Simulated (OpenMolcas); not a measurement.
# Ir³⁺ among point charges: CASSCF and CASPT2 levels and susceptibility

Aim: the splitting of the states of Ir³⁺ in the field of 4 point charges, its lowest levels with spin-orbit coupling and its magnetic susceptibility.

Program: OpenMolcas 26.06. Level of theory: state-averaged CASSCF and CASPT2, spin-orbit coupling by RASSI with atomic mean-field integrals. These are calculated values, not measurements, unless marked.

## Step 1: Starting point

- Species: Ir³⁺ (iridium, Z = 77, 74 electrons)
- Basis: ANO-RCC-VDZP [7s6p4d2f], 59 functions
- Scalar Hamiltonian: DKH2, point nucleus
- Inactive shells: 1s 2s 2p 3s 3p 3d 4s 4p 4d 4f 5s 5p
- Active space: 6 electrons in 5 orbitals (5d)
- Some configurations of this space: 5d6
- Orbitals: optimised for each spin and parity, averaged over all roots

The outer shells:

5d6
```
5d [↑↓][↑ ][↑ ][↑ ][↑ ]
```

The ion sits among 4 point charges of -2.5 e arranged as a tetrahedron (Td), 1.79 Å from the ion.

The work runs as a chain of OpenMolcas steps in one folder; each step below is one input file. Labels, J, g values, rates, χT and fits are worked out afterwards by a script from the matrices that RASSI stores.

## Step 2: GATEWAY and SEWARD: basis and integrals

The input, a.inp:

```
&GATEWAY
Coord
1

Ir 0.0 0.0 0.0
Basis=ANO-RCC-VDZP
Group=NoSym
NoMove
AngMom=0.0 0.0 0.0
AMFI
XField
4 Angstrom 0
1.033457 1.033457 1.033457 -2.500000
1.033457 -1.033457 -1.033457 -2.500000
-1.033457 1.033457 -1.033457 -2.500000
-1.033457 -1.033457 1.033457 -2.500000
&SEWARD
```

Command:

```
$ OMP_NUM_THREADS=1 MOLCAS_MEM=1689 MOLCAS_PROJECT=a pymolcas a.inp > a.log
```

What it wrote:

```text
Basis set label: IR.ANO-RCC...7S6P4D2F.

      Electronic valence basis set:
      ------------------
      Associated Effective Charge  77.000000 au
      Associated Actual Charge     77.000000 au
      Nuclear Model: Point charge

      Shell  nPrim  nBasis  Cartesian Spherical Contaminant
         s      24       7        X
         p      21       6        X
         d      15       4                 X
         f      11       2                 X
                  Relativistic Douglas-Kroll-Hess integrals:
                    - DKH order of Hamiltonian: 2
                    - DKH order of Properties : 0
                  Atomic mean-field integrals
```

## Step 3: Reference wave functions, quintets, 5 roots

The input, a.inp:

```
&RASSCF
FileOrb=start.orb
Symmetry=1
Spin=5
nActEl=6 0 0
Inactive=34
Ras2=5
CIRoot=5 5 1
SDav=5
CIMx=300
Iter=120 100
PrWF=0.3
OrbListing=Nothing
MaxOrb=0
>>> COPY $Project.JobIph JOB001
```

start.orb holds the contracted functions of the basis, ordered by shell, or the orbitals of the step before.

What it wrote (excerpt; [...] marks lines left out):

```text
[...]
      Number of active orbitals                  5
[...]
      Spin quantum number                      2.0
[...]
      Active orbitals                            5
[...]
      Number of CSFs                             5
      Number of root(s) required                 5
[...]
      Convergence after 11 iterations
[...]
      Natural orbitals and occupation numbers for root  1
      sym 1:   1.000000   1.000000   1.000000   1.000000   2.000000
      Natural orbitals and occupation numbers for root  2
      sym 1:   1.000000   1.000000   2.000000   1.000000   1.000000
      Natural orbitals and occupation numbers for root  3
      sym 1:   1.000000   1.000000   1.000000   2.000000   1.000000
::    RASSCF root number  1 Total energy: -17817.79166208
::    RASSCF root number  2 Total energy: -17817.79166208
::    RASSCF root number  3 Total energy: -17817.76852584
::    RASSCF root number  4 Total energy: -17817.76852584
::    RASSCF root number  5 Total energy: -17817.76852584
```

## Step 4: CASSCF: triplets, 45 roots

The input, a.inp:

```
&RASSCF
FileOrb=start.orb
Symmetry=1
Spin=3
nActEl=6 0 0
Inactive=34
Ras2=5
CIRoot=45 45 1
SDav=45
CIMx=300
Iter=120 100
PrWF=0.3
OrbListing=Nothing
MaxOrb=0
>>> COPY $Project.JobIph JOB002
```

What it wrote (excerpt; [...] marks lines left out):

```text
[...]
      Number of active orbitals                  5
[...]
      Spin quantum number                      1.0
[...]
      Active orbitals                            5
[...]
      Number of CSFs                            45
      Number of root(s) required                45
[...]
      Convergence after  8 iterations
[...]
      Natural orbitals and occupation numbers for root  1
      sym 1:   0.171736   1.881091   0.991445   1.945250   1.010479
      Natural orbitals and occupation numbers for root  2
      sym 1:   0.183388   0.995534   1.959421   1.856162   1.005494
      Natural orbitals and occupation numbers for root  3
      sym 1:   0.173278   0.986224   1.950459   1.874142   1.015897
::    RASSCF root number  1 Total energy: -17817.72961357
::    RASSCF root number  2 Total energy: -17817.72961357
::    RASSCF root number  3 Total energy: -17817.72961357
[...]
::    RASSCF root number 27 Total energy: -17817.66877814
::    RASSCF root number 28 Total energy: -17817.66499603
::    RASSCF root number 29 Total energy: -17817.66499603
::    RASSCF root number 30 Total energy: -17817.66499603
```

## Step 5: CASSCF: singlets, 50 roots

The input, a.inp:

```
&RASSCF
FileOrb=start.orb
Symmetry=1
Spin=1
nActEl=6 0 0
Inactive=34
Ras2=5
CIRoot=50 50 1
SDav=50
CIMx=300
Iter=120 100
PrWF=0.3
OrbListing=Nothing
MaxOrb=0
>>> COPY $Project.JobIph JOB003
```

Command:

```
$ OMP_NUM_THREADS=1 MOLCAS_MEM=1689 MOLCAS_PROJECT=a pymolcas a.inp > a.log
```

What it wrote (excerpt; [...] marks lines left out):

```text
[...]
      Number of active orbitals                  5
[...]
      Spin quantum number                      0.0
[...]
      Active orbitals                            5
[...]
      Number of CSFs                            50
      Number of root(s) required                50
[...]
      Convergence after  7 iterations
[...]
      Natural orbitals and occupation numbers for root  1
      sym 1:   1.191250   1.851022   0.370072   1.861475   0.726181
      Natural orbitals and occupation numbers for root  2
      sym 1:   0.333752   1.861475   0.798821   1.851022   1.154930
      Natural orbitals and occupation numbers for root  3
      sym 1:   0.254732   1.908237   1.093242   1.834705   0.909083
::    RASSCF root number  1 Total energy: -17817.69161670
::    RASSCF root number  2 Total energy: -17817.69161670
::    RASSCF root number  3 Total energy: -17817.68580141
[...]
::    RASSCF root number 27 Total energy: -17817.61755880
::    RASSCF root number 28 Total energy: -17817.61599207
::    RASSCF root number 29 Total energy: -17817.61005897
::    RASSCF root number 30 Total energy: -17817.60949170
```

## Step 6: RASSI: spin-orbit coupling between the states

The input, a.inp:

```
&RASSI
NrOfJobIphs=3 5 45 50
1 2 3 4 5
1 2 3 4 5 6 7 8 9 10 11 12 13 14 15 16 17 18 19 20 21 22 23 24 25 26 27
28 29 30 31 32 33 34 35 36 37 38 39 40 41 42 43 44 45
1 2 3 4 5 6 7 8 9 10 11 12 13 14 15 16 17 18 19 20 21 22 23 24 25 26 27
28 29 30 31 32 33 34 35 36 37 38 39 40 41 42 43 44 45 46 47 48 49 50
IphNames
JOB001
JOB002
JOB003
EJob
SpinOrbit
DIPRint=1.0
SOCoupling=1000.0
Subsets=2
Property=9
'ANGMOM' 1 'ANGMOM' 2 'ANGMOM' 3 'MLTPL  1' 1 'MLTPL  1' 2 'MLTPL  1' 3
'AMFI' 1 'AMFI' 2 'AMFI' 3
SOProperty=3
'ANGMOM' 1 'ANGMOM' 2 'ANGMOM' 3
```

What it wrote:

```text
SPIN-FREE ENERGIES:
  (Shifted by EMIN (a.u.) =     -17817.7916620817)

 SF State       Relative EMIN(au)   Rel lowest level(eV)    D:o, cm**(-1)      L_eff

     1             0.0000000000        0.0000000000              0.0000         1.9
     2             0.0000000000        0.0000000000              0.0000         1.9
     3             0.0231362398        0.6295691573           5077.8177         1.9
     4             0.0231362398        0.6295691573           5077.8177         1.9
     5             0.0231362398        0.6295691573           5077.8177         1.9
     6             0.0620485077        1.6884259088          13618.0734         4.0
     7             0.0620485077        1.6884259088          13618.0734         4.0
     8             0.0620485077        1.6884259088          13618.0734         4.0
     9             0.0789136108        2.1473487429          17319.5356         4.7
    10             0.0789136108        2.1473487429          17319.5356         4.7
    11             0.0809873851        2.2037790158          17774.6765         3.4
    12             0.0809873851        2.2037790158          17774.6765         3.4
    13             0.0809873851        2.2037790158          17774.6765         3.4
    14             0.0827557571        2.2518988705          18162.7893         3.9
    15             0.0827557571        2.2518988705          18162.7893         3.9
    16             0.0827557571        2.2518988705          18162.7893         3.9
    17             0.0983256836        2.6755781544          21579.9932         2.8
    51             0.1000453858        2.7223736356          21957.4242         5.1
    52             0.1000453858        2.7223736356          21957.4242         5.1
    18             0.1003294462        2.7301033111          22019.7682         3.8
    20             0.1029239231        2.8007026254          22589.1901         3.8
    19             0.1029239231        2.8007026254          22589.1901         3.8
    23             0.1035367109        2.8173774320          22723.6815         4.4
    21             0.1035367109        2.8173774320          22723.6815         4.4
    22             0.1035367109        2.8173774320          22723.6815         4.4
    26             0.1042968277        2.8380612628          22890.5078         4.0
    24             0.1042968277        2.8380612628          22890.5078         4.0
    25             0.1042968277        2.8380612628          22890.5078         4.0
    53             0.1058606723        2.8806156419          23233.7320         5.0
    54             0.1058606723        2.8806156419          23233.7320         5.0
    55             0.1058606723        2.8806156419          23233.7320         5.0
    27             0.1120236220        3.0483180472          24586.3431         3.3
    28             0.1120236220        3.0483180472          24586.3431         3.3
    29             0.1120236220        3.0483180472          24586.3431         3.3
    56             0.1164667599        3.1692219882          25561.4992         4.6
    57             0.1164667599        3.1692219882          25561.4992         4.6
    58             0.1164667599        3.1692219882          25561.4992         4.6
    59             0.1215801819        3.3083652899          26683.7656         5.6
    32             0.1228839432        3.3438424410          26969.9081         3.6
    30             0.1228839432        3.3438424410          26969.9081         3.6
Eigenvalues of complex Hamiltonian:
   -----------------------------------
  (Shifted by EMIN (a.u.) =     -17817.7916620817)

 SO State       Relative EMIN(au)   Rel lowest level(eV)    D:o, cm**(-1)     J-value

     1            -0.0258557003        0.0000000000              0.0000         3.1
     2            -0.0242221820        0.0444502996            358.5158         2.6
     3            -0.0242221819        0.0444503001            358.5158         2.8
     4            -0.0242221820        0.0444502997            358.5158         3.6
     5            -0.0233156656        0.0691178662            557.4732         3.2
     6            -0.0233156656        0.0691178663            557.4732         2.8
     7            -0.0187801998        0.1925341776           1552.8929         2.9
     8            -0.0187801998        0.1925341777           1552.8929         3.0
     9            -0.0187801998        0.1925341775           1552.8929         2.9
    10            -0.0059501574        0.5416574164           4368.7617         2.3
    11             0.0038465139        0.8082384239           6518.8825         2.3
    12             0.0038465139        0.8082384238           6518.8825         2.3
    13             0.0038465139        0.8082384240           6518.8825         2.3
    14             0.0077472475        0.9143827920           7374.9946         1.9
    15             0.0077472474        0.9143827912           7374.9946         1.7
    16             0.0126846212        1.0487355768           8458.6229         2.4
    17             0.0126846213        1.0487355771           8458.6229         2.4
    18             0.0126846213        1.0487355770           8458.6229         2.0
    19             0.0146453904        1.1020908236           8888.9620         2.0
    20             0.0146453904        1.1020908240           8888.9620         1.8
    21             0.0146453904        1.1020908230           8888.9620         1.9
    22             0.0231185785        1.3326580170          10748.6118         1.1
    23             0.0231185785        1.3326580177          10748.6118         1.0
    24             0.0231185785        1.3326580181          10748.6118         1.1
    25             0.0244814454        1.3697435150          11047.7265         0.5
    26             0.0395313884        1.7792733283          14350.8072         3.2
    27             0.0395313884        1.7792733276          14350.8072         2.9
    28             0.0395313885        1.7792733293          14350.8072         2.9
    29             0.0450209331        1.9286514482          15555.6230         2.8
    30             0.0450209331        1.9286514486          15555.6230         3.4
    31             0.0487614093        2.0304349902          16376.5626         4.0
    32             0.0487614092        2.0304349892          16376.5626         3.7
    33             0.0487614093        2.0304349905          16376.5626         3.6
    34             0.0490947475        2.0395055846          16449.7219         4.1
    35             0.0596096218        2.3256298917          18757.4701         2.9
    36             0.0596096218        2.3256298902          18757.4701         2.8
    37             0.0610874717        2.3658442368          19081.8206         3.1
    38             0.0610874717        2.3658442363          19081.8206         3.1
    39             0.0610874718        2.3658442374          19081.8206         3.1
    40             0.0646625196        2.4631262465          19866.4530         4.1
    41             0.0646625196        2.4631262457          19866.4530         4.7
Weights of the five most important spin-orbit-free states for each spin-orbit state.

 SO State  Total energy (au)           Spin-free states, spin, and weights
 -------------------------------------------------------------------------------------------------------
    1        -0.025856       1 2.0  0.3457    2 2.0  0.3457    5 2.0  0.0601    4 2.0  0.0601    3 2.0  0.0601
    2        -0.024222       2 2.0  0.5009    1 2.0  0.1635    5 2.0  0.1505    3 2.0  0.0522    7 1.0  0.0206
    3        -0.024222       2 2.0  0.4813    1 2.0  0.1830    3 2.0  0.1507    5 2.0  0.0523    6 1.0  0.0239
    4        -0.024222       1 2.0  0.6500    4 2.0  0.2017    7 1.0  0.0233    8 1.0  0.0151    2 2.0  0.0143
    5        -0.023316       2 2.0  0.3236    1 2.0  0.3236    4 2.0  0.1337    5 2.0  0.0354    3 2.0  0.0333
    6        -0.023316       1 2.0  0.3236    2 2.0  0.3236    3 2.0  0.1016    5 2.0  0.0996    7 1.0  0.0204
    7        -0.018780       2 2.0  0.4298    1 2.0  0.1469    5 2.0  0.1096    3 2.0  0.0886    4 2.0  0.0733
    8        -0.018780       1 2.0  0.3400    2 2.0  0.2367    5 2.0  0.1093    4 2.0  0.0923    3 2.0  0.0699
    9        -0.018780       1 2.0  0.3781    2 2.0  0.1986    3 2.0  0.1130    4 2.0  0.1059    5 2.0  0.0526
   10        -0.005950       1 2.0  0.4772    2 2.0  0.4772   38 1.0  0.0061   39 1.0  0.0061   40 1.0  0.0061
   11         0.003847       2 2.0  0.2667    4 2.0  0.1962    5 2.0  0.1793    3 2.0  0.1756   17 1.0  0.0554
   12         0.003847       5 2.0  0.2225    1 2.0  0.1949    4 2.0  0.1778    3 2.0  0.1508    2 2.0  0.0945
```

Time for these steps: 26 s (1 thread of Arm Neoverse V1, shared host).

Spin-free states, with their symmetry labels:

| state | degeneracy | E (cm-1) | free-ion L (%) |
| --- | --- | --- | --- |
| 5E | 2 | 0 | D (100) |
| 5T2 | 3 | 5078 | D (100) |
| 3T1 | 3 | 13618 | H (59) |
| 3E | 2 | 17320 | H (95) |
| 3T1 | 3 | 17775 | P (38) |
| 3T2 | 3 | 18163 | H (49) |
| 3A2 | 1 | 21580 | F (100) |
| 1E | 2 | 21957 | I (76) |
| 3A1 | 1 | 22020 | G (100) |
| 3E | 2 | 22589 | G (91) |
| 3T1 | 3 | 22724 | H (76) |
| 3T2 | 3 | 22891 | H (45) |
| 1T2 | 3 | 23234 | I (64) |
| 3T1 | 3 | 24586 | G (48) |
| 1T2 | 3 | 25561 | G (53) |
| 1A2 | 1 | 26684 | I (100) |
| 3T2 | 3 | 26970 | G (74) |
| 1A1 | 1 | 27093 | I (45) |
| 1T1 | 3 | 27189 | I (48) |
| 3T1 | 3 | 27800 | P (36) |
| 3E | 2 | 28074 | D (96) |
| 3T2 | 3 | 29527 | D (92) |
| 1T2 | 3 | 30384 | I (88) |
| 1E | 2 | 30629 | G (95) |

With spin-orbit coupling:

| E (cm-1) | Degeneracy | Label | 2S+1 |
| --- | --- | --- | --- |
| 0.0 | 1 | A1 | 5 |
| 358.5 | 3 | T1 | 5 |
| 557.5 | 2 | E | 5 |
| 1553 | 3 | T2 | 5 |
| 4369 | 1 | A2 | 5 |
| 6519 | 3 | T2 | 5 |
| 7375 | 2 | E | 5 |
| 8459 | 3 | T1 | 5 |
| 8889 | 3 | T2 | 5 |
| 10749 | 3 | T1 | 5 |
| 11048 | 1 | A1 | 5 |
| 14351 | 3 | T2 | 3 |
| 15556 | 2 | E | 3 |
| 16377 | 3 | T1 | 3 |
| 16450 | 1 | A1 | 3 |
| 18757 | 2 | E | 3 |
| 19082 | 3 | T2 | 3 |
| 19866 | 3 | T2 | 3 |
| 19976 | 3 | T1 | 3 |
| 20240 | 2 | E | 3 |
| 20704 | 1 | A2 | 3 |
| 21133 | 3 | T1 | 3 |
| 21234 | 3 | T2 | 3 |
| 21757 | 3 | T1 | 3 |

The table of states holds 24 of 43 computed; the rest, higher up, is left out.

Powder χT (cm³ K/mol): 0.04 at 2 K, 0.10 at 5 K, 0.20 at 10 K, 0.39 at 20 K, 0.98 at 50 K, 1.94 at 100 K, 2.77 at 150 K, 3.34 at 200 K, 3.71 at 250 K, 3.95 at 300 K.

A ligand-field fit to the states below 45000 cm-1 gives 10Dq = -5179 cm-1, B = 776 cm-1 and C = 3392 cm-1 (C/B = 4.37), with a deviation of 461 cm-1.

(Continued in part 2 of 2.)
